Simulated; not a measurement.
# Al₂O₃: a line through a two-coordinate scan, part 2 of 2

Aim: follow the energy of Al₂O₃ (R3m, No. 160; 5 atoms in the cell) along one coordinate, amplitude of mode 5 (231 cm⁻¹), with the other held at amplitude of mode 4 (231 cm⁻¹) = −0.115 Å.

DFT LDA, scalar-relativistic, plane waves, PAW. The steps go on from the part before.

### 7 Point (−0.115 Å, 0.000 Å)

Input file input.yaml:

```yaml
crystal:
  lattice:
    - [1.4941662792, 0.8626573035, 5.717701094]
    - [-1.4941662792, 0.8626573035, 5.717701094]
    - [0.0, -1.725314607, 5.717701094]
  atoms:
    - { symbol: Al, position: [0.8070175507, 0.7684341609, 0.8456009405] }
    - { symbol: Al, position: [0.3066577902, 0.3414421274, 0.271873453] }
    - { symbol: O, position: [0.9718568122, 1.004507103, 0.9392065214] }
    - { symbol: O, position: [0.4178961341, 0.4070107854, 0.4287814828] }
    - { symbol: O, position: [0.1935706928, 0.1782126689, 0.2089287167] }
basis:
  ecutwfc: 520.0
kpoints:
  mp_grid: { grid: [9, 9, 9] }
hamiltonian:
  xc: lda
scf:
  occupations: { method: gaussian, width: 0.05 }
output:
  forces: true
  stress: true
  eigenvalues: true
```

Run with:

```console
$ dft run input.yaml --threads 1 --pin off --max-ram 2048MiB --backend cpu --events-out ev --progress --plain --runs-dir out
```

The program printed, cut to the lines that bear on the results:

```text
[...]
SCF converged after 6 iterations
Free energy (F): -2699.292233 eV
[...]
E sigma→0 (E₀):  -2699.292233 eV
Fermi energy:    9.913939 eV
[...]
--- Forces (eV/Å), atoms counted from 1 ---
  atom   1  Al    -0.29745814     0.53900436     0.00177779
  atom   2  Al     0.28184398    -0.47034881     0.01370624
  atom   3  O      0.09344475    -0.29449755     0.01111628
  atom   4  O     -0.07601396     0.06634182    -0.05191044
  atom   5  O     -0.00181656     0.15949734     0.02530134
[...]
--- Stress (GPa, compression-positive) ---
       -1.749934       1.171198       0.739025
        1.171198       2.258768      -0.304536
        0.739025      -0.304536       0.929984
  P = ⅓ Tr σ = 0.4796 GPa (4.796 kbar)
--- Band table (eV; the first three rows and the last of 365) ---
  k-point 0: bands = ["-11.9861", "-10.1398", "-8.9798", "2.6251", "3.1782", "3.7933", "3.8130", "5.7079", "5.7506", "6.6773", "6.7025", "7.7607", "12.0672", "15.3307", "15.5397", "19.9589"]
[...]
```

Run time: 14 s. Hardware: 1 thread of Intel Xeon 6975P-C (Granite Rapids), shared host; peak memory 0.69 GiB.

On the map this point reads 83 meV.

### 8 The run at (−0.115 Å, 0.058 Å)

Input file input.yaml:

```yaml
crystal:
  lattice:
    - [1.4941662792, 0.8626573035, 5.717701094]
    - [-1.4941662792, 0.8626573035, 5.717701094]
    - [0.0, -1.725314607, 5.717701094]
  atoms:
    - { symbol: Al, position: [0.8293130013, 0.7572864356, 0.8344532152] }
    - { symbol: Al, position: [0.2865576259, 0.3514922096, 0.2819235351] }
    - { symbol: O, position: [0.9529898088, 1.0139406048, 0.9486400231] }
    - { symbol: O, position: [0.4241862438, 0.4038657305, 0.425636428] }
    - { symbol: O, position: [0.2024453424, 0.1737753441, 0.2044913919] }
basis:
  ecutwfc: 520.0
kpoints:
  mp_grid: { grid: [9, 9, 9] }
hamiltonian:
  xc: lda
scf:
  occupations: { method: gaussian, width: 0.05 }
output:
  forces: true
  stress: true
  eigenvalues: true
```

Run with:

```console
$ dft run input.yaml --threads 1 --pin off --max-ram 2048MiB --backend cpu --events-out ev --progress --plain --runs-dir out
```

The program printed, cut to the lines that bear on the results:

```text
Warning: RAYON_NUM_THREADS=1 ignored (pool sized by the plan → 1); use --threads N
[...]
[... 4 set-up lines as earlier in the session ...]
[...]
Crystal: 5 atoms, lattice volume = 44.219 Å³
Basis set: ecut = 520 eV, 1221 PW (Γ), FFT grids on a1−a3, a2−a3, a3
Bands: 17, of which v1, the nominal top of the filled ones, is band 12 counted from 1 (11 counted from 0)
[... 2 set-up lines as earlier in the session ...]
k-points: 365 of 729 (time reversal used)
[...]
SCF iter   1: F=—  HF=-2699.303413 eV  |F-HF|=—  |Δ(HF+E_count)|=         —  Δρ=1.52e-2  dr2=9.06e-2  ethr=1.77e-3  ⟨swp⟩=5.9  Hψ=35979  notcnv=0
[...]
SCF iter   6: F=-2699.275667 eV  HF=-2699.275667 eV  |F-HF|=4.79e-9  |Δ(HF+E_count)|=   6.81e-9  Δρ=5.10e-6  dr2=6.57e-9  ethr=2.30e-10  ⟨swp⟩=2.1  Hψ=21119  notcnv=0
[...]
SCF converged after 6 iterations
Free energy (F): -2699.275667 eV
[...]
E sigma→0 (E₀):  -2699.275667 eV
Fermi energy:    9.911510 eV
[...]
--- Forces (eV/Å), atoms counted from 1 ---
  atom   1  Al    -0.56265764     0.37436600    -0.01777514
  atom   2  Al     0.52148859    -0.34167744     0.02094854
  atom   3  O      0.20466562    -0.15268223     0.01212749
  atom   4  O     -0.12521284     0.07389625    -0.05884773
  atom   5  O     -0.03828092     0.04609636     0.04353771
[...]
--- Stress (GPa, compression-positive) ---
       -1.113146       2.168690       1.144200
        2.168691       1.741726      -0.625013
        1.144199      -0.625013       1.078752
  P = ⅓ Tr σ = 0.5691 GPa (5.691 kbar)
--- Band table (eV; the first three rows and the last of 365) ---
  k-point 0: bands = ["-11.9865", "-10.1390", "-8.9783", "2.6315", "3.1768", "3.7954", "3.8064", "5.7088", "5.7472", "6.6837", "6.7095", "7.7629", "12.0601", "15.3255", "15.5343", "19.9226"]
[...]
```

It took 14 s on 1 thread of Intel Xeon 6975P-C (Granite Rapids), shared host; peak memory 0.68 GiB.

Energy on the map's scale: 100 meV.

### 9 The run at (−0.115 Å, 0.115 Å)

Input file input.yaml:

```yaml
crystal:
  lattice:
    - [1.4941662792, 0.8626573035, 5.717701094]
    - [-1.4941662792, 0.8626573035, 5.717701094]
    - [0.0, -1.725314607, 5.717701094]
  atoms:
    - { symbol: Al, position: [0.8515698117, 0.7461580304, 0.82332481] }
    - { symbol: Al, position: [0.2664922973, 0.3615248739, 0.2919561994] }
    - { symbol: O, position: [0.9341555038, 1.0233577572, 0.9580571756] }
    - { symbol: O, position: [0.4304654522, 0.4007261263, 0.4224968238] }
    - { symbol: O, position: [0.2113046113, 0.1693457096, 0.2000617575] }
basis:
  ecutwfc: 520.0
kpoints:
  mp_grid: { grid: [9, 9, 9] }
hamiltonian:
  xc: lda
scf:
  occupations: { method: gaussian, width: 0.05 }
output:
  forces: true
  stress: true
  eigenvalues: true
```

Run with:

```console
$ dft run input.yaml --threads 1 --pin off --max-ram 2048MiB --backend cpu --events-out ev --progress --plain --runs-dir out
```

The program printed, cut to the lines that bear on the results:

```text
[...]
SCF converged after 6 iterations
Free energy (F): -2699.215136 eV
[...]
E sigma→0 (E₀):  -2699.215136 eV
Fermi energy:    9.906580 eV
[...]
--- Forces (eV/Å), atoms counted from 1 ---
  atom   1  Al    -0.83936959     0.20753631    -0.02668030
  atom   2  Al     0.75510910    -0.21537363     0.03348674
  atom   3  O      0.34062765     0.00557494     0.01807247
  atom   4  O     -0.15349968     0.08937225    -0.09319570
  atom   5  O     -0.10286545    -0.08710961     0.06830570
[...]
--- Stress (GPa, compression-positive) ---
       -0.363917       3.143316       1.312636
        3.143317       1.362172      -1.064207
        1.312636      -1.064206       1.750470
  P = ⅓ Tr σ = 0.9162 GPa (9.162 kbar)
--- Band table (eV; the first three rows and the last of 365) ---
  k-point 0: bands = ["-11.9886", "-10.1356", "-8.9736", "2.6465", "3.1705", "3.7878", "3.8087", "5.7002", "5.7517", "6.6997", "6.7302", "7.7767", "12.0364", "15.3087", "15.5179", "19.8829"]
[...]
```

It took 14 s on 1 thread of Intel Xeon 6975P-C (Granite Rapids), shared host; peak memory 0.68 GiB.

Energy on the map's scale: 161 meV.

### 10 Grid point (−0.115 Å, 0.173 Å)

Input file input.yaml:

```yaml
crystal:
  lattice:
    - [1.4941662792, 0.8626573035, 5.717701094]
    - [-1.4941662792, 0.8626573035, 5.717701094]
    - [0.0, -1.725314607, 5.717701094]
  atoms:
    - { symbol: Al, position: [0.8738652623, 0.7350103051, 0.8121770847] }
    - { symbol: Al, position: [0.246392133, 0.371574956, 0.3020062816] }
    - { symbol: O, position: [0.9152885004, 1.032791259, 0.9674906773] }
    - { symbol: O, position: [0.4367555619, 0.3975810715, 0.419351769] }
    - { symbol: O, position: [0.2201792609, 0.1649083848, 0.1956244327] }
basis:
  ecutwfc: 520.0
kpoints:
  mp_grid: { grid: [9, 9, 9] }
hamiltonian:
  xc: lda
scf:
  occupations: { method: gaussian, width: 0.05 }
output:
  forces: true
  stress: true
  eigenvalues: true
  write_density: true
  write_potential: true
  elf: true
  volumetric_format: npy
```

Run with:

```console
$ dft run input.yaml --threads 1 --pin off --max-ram 2048MiB --backend cpu --events-out ev --progress --plain --runs-dir out
```

The program printed, cut to the lines that bear on the results:

```text
[...]
SCF converged after 6 iterations
Free energy (F): -2699.108227 eV
[...]
E sigma→0 (E₀):  -2699.108227 eV
Fermi energy:    9.899889 eV
[...]
--- Forces (eV/Å), atoms counted from 1 ---
  atom   1  Al    -1.13390314     0.03429935    -0.01361958
  atom   2  Al     0.98208950    -0.09155855     0.04947870
  atom   3  O      0.49856688     0.17904117     0.02938526
  atom   4  O     -0.15479503     0.11686120    -0.15777997
  atom   5  O     -0.19195114    -0.23863973     0.09252449
[...]
--- Stress (GPa, compression-positive) ---
        0.494226       4.099473       1.229812
        4.099474       1.129393      -1.631268
        1.229812      -1.631268       3.005550
  P = ⅓ Tr σ = 1.5431 GPa (15.431 kbar)
--- Band table (eV; the first three rows and the last of 365) ---
  k-point 0: bands = ["-11.9927", "-10.1292", "-8.9661", "2.6684", "3.1588", "3.7733", "3.8192", "5.6853", "5.7630", "6.7259", "6.7609", "7.8036", "11.9961", "15.2795", "15.4921", "19.8471", "20.2973"]
[...]
```

It took 22 s on 1 thread of Intel Xeon 6975P-C (Granite Rapids), shared host; peak memory 0.68 GiB.

Density in a lattice plane of the grid's cell (edges 2.99 and 2.99 Å, at 0.916 of the third edge), which holds Al and O.

Ten even steps from ' ' (0.06 e/Å³) to '@' (7.29 e/Å³):
```
%%**==::..                      ..::--++##@@@@@@
%%**++--::..                      ..::==++##%%%%
##**==--::..                        ..::--++**##
++====::::..                          ..::--====
----::::....                            ....::::
..::......                                  ....
........                                        
                                                
                                                
                                                
                                                
                                                
                                                
                                                
                                ..............  
..                            ....::::::::::....
....                        ....::::--======--::
--::..                      ....::--==******++==
++--::..                      ..::--++##%%%%%%**
##++--::..                    ....--++##%%@@@@@@
```
Columns run along the first of these edges and rows up along the second, over one cell in 24 and 20 even steps from the bottom left corner. Atoms in the plane (fractional): Al at (0.25, 0.30), O at (0.92, 0.97).

ELF in the same plane.

Ten even steps from ' ' (0.00) to '@' (0.85):
```
++##%%@@@@%%##++--......::++##%%@@@@@@%%**==--==
**##%%@@@@@@%%**==::....::--++##%%@@@@%%##**++++
##%%%%@@@@@@%%##++--......::--++##%%@@@@%%%%####
%%@@@@@@@@@@%%##++--::......::--++##%%@@@@@@@@@@
@@@@@@@@@@@@%%##++--::..    ..::--++**%%%%@@@@@@
@@@@@@@@@@%%%%**++--::..      ..::--++**##%%@@@@
@@@@@@@@@@%%##**==--::..        ....--==++##%%%%
%%%%%%%%%%##**++==::....            ..::--==**##
==============--::....              ......::----
....................    ........................
                      ....::::::--::::::::....  
                      ..::--====++++++====--::..
..                    ..--++******####******++--
==::                  ::==**##%%%%%%%%%%%%%%##**
##++::                ::==##%%@@@@@@@@@@@@@@@@%%
@@%%**::..            ::++%%@@@@@@@@@@@@@@@@@@@@
@@@@%%**--..          ::++%%@@@@@@@@@@@@%%%%@@@@
@@@@@@%%**==::        ::++%%@@@@@@@@@@%%####%%%%
%%@@@@@@%%##==::      ::==##%%@@@@@@%%##**++**##
##%%@@@@@@%%**==..    ..==**%%@@@@@@%%##++----++
```
Columns run along the first of these edges and rows up along the second, over one cell in 24 and 20 even steps from the bottom left corner. Atoms in the plane (fractional): Al at (0.25, 0.30), O at (0.92, 0.97).

Both are smooth fields of the valence electrons: close to the nuclei they are not physical.

The highest ELF values outside the cores: 0.87 on the O–Al line, 0.7 Å from O; 0.86 in the shell around O, 0.7 Å from O.

On the map this point reads 268 meV.

### 11 The line in numbers

This closing draws on all 2 parts.

```
amplitude of mode 5 (231 cm⁻¹), largest displacement (Å)  step  energy (meV)  slope (meV per Å)  pressure (GPa)  band gap on the k-mesh (eV)  largest force on an atom (eV/Å)
                                                  −0.173     3           275              −2062            1.59                        4.186                             1.15
                                                  −0.115     5           173              −1445            1.00                        4.248                             0.90
                                                  −0.058     6           109               −786            0.63                        4.289                             0.71
                                                   0.000     7            83                −82            0.48                        4.306                             0.62
                                                   0.058     8           100                663            0.57                        4.297                             0.68
                                                   0.115     9           161               1445            0.92                        4.260                             0.86
                                                   0.173    10           268               2266            1.54                        4.193                             1.14
```

Energies count from the relaxed high-symmetry cell. Slopes come from the forces (and the stress, where the cell changes), not from differences of energies.

| run | outcome |
| --- | --- |
| step 4, run with mp_grid.shift [0.5, 0.5, 0.5], mixing.algorithm msr1, mixing.beta 0.2, mixing.ndim 8, dr2_threshold 1.0e-05 (against step 3) | 0.0 meV/atom; the gap on the mesh goes from 4.19 to 4.26 eV |

In words: The lowest point of the line is at 0.000 Å, 83 meV from the zero. A fit to energies and slopes at the lowest point and its two neighbours puts the minimum at 0.0066 Å, with a curvature of about 13000 meV per Å². The highest point computed, at −0.173 Å, lies 191 meV above the lowest. This is one cut through a surface in two coordinates; the map's lowest point lies off it. A rigid map gives upper bounds: relaxing the other coordinates can only lower a point.

These are semilocal Kohn-Sham gaps, which aren't the measured quantity. Such gaps usually fall short of the measured ones.
